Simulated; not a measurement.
Set up this calculation, as the native input.

```yaml
Task: single point
Functional: PBE
Potentials_or_basis: built-in PAW earlier set
Cutoff: "590 eV (not typed: the program's choice for these potentials)"
k_mesh: 9 × 9 × 5
Occupations: fermi-dirac, width 0.05 eV
Spin: no spin polarisation
```

Crystal: PmHf.

```
CELL_PARAMETERS angstrom
3.37466 0.00000 0.00000
-1.68733 2.92254 0.00000
0.00000 0.00000 5.55276
ATOMIC_POSITIONS crystal
Hf 0.33333 0.66667 0.50000
Pm 0.00000 0.00000 0.00000
```

The cell comes from a database or a generator and needn't be the stable form of this composition.

One way to write it, as run:

input.yaml

```yaml
crystal:
  lattice:
    - [3.3746633477, 0.0, 0.0]
    - [-1.6873316738, 2.9225441883, 0.0]
    - [0.0, 0.0, 5.552759]
  atoms:
    - { symbol: Hf, position: [0.3333333333, 0.6666666667, 0.5] }
    - { symbol: Pm, position: [0.0, 0.0, 0.0] }
hamiltonian:
  xc: pbe
  pseudopotentials: { kind: paw }
kpoints:
  mp_grid: { grid: [9, 9, 5] }
scf:
  occupations: { method: fermi_dirac, width: 0.05 }
output:
  forces: true
  stress: true
  eigenvalues: true
```

Potentials or basis: built-in PAW earlier set.

Run with:

```sh
$ dft run input.yaml --threads 2 --pin off --max-ram 5632MiB --backend cpu --events-out ev --progress --plain --runs-dir out
```

It gave:

```yaml
Pressure: -7.1 GPa
Band_gap_on_the_k_mesh: none (metal or under the smearing width)
```

Caveat: without U or exact exchange the f levels are misplaced, which can close gaps and shift moments and volumes.

It took 7.5 s on 2 threads of Arm Neoverse V1, with other jobs on the host, peak memory 0.44 GiB.
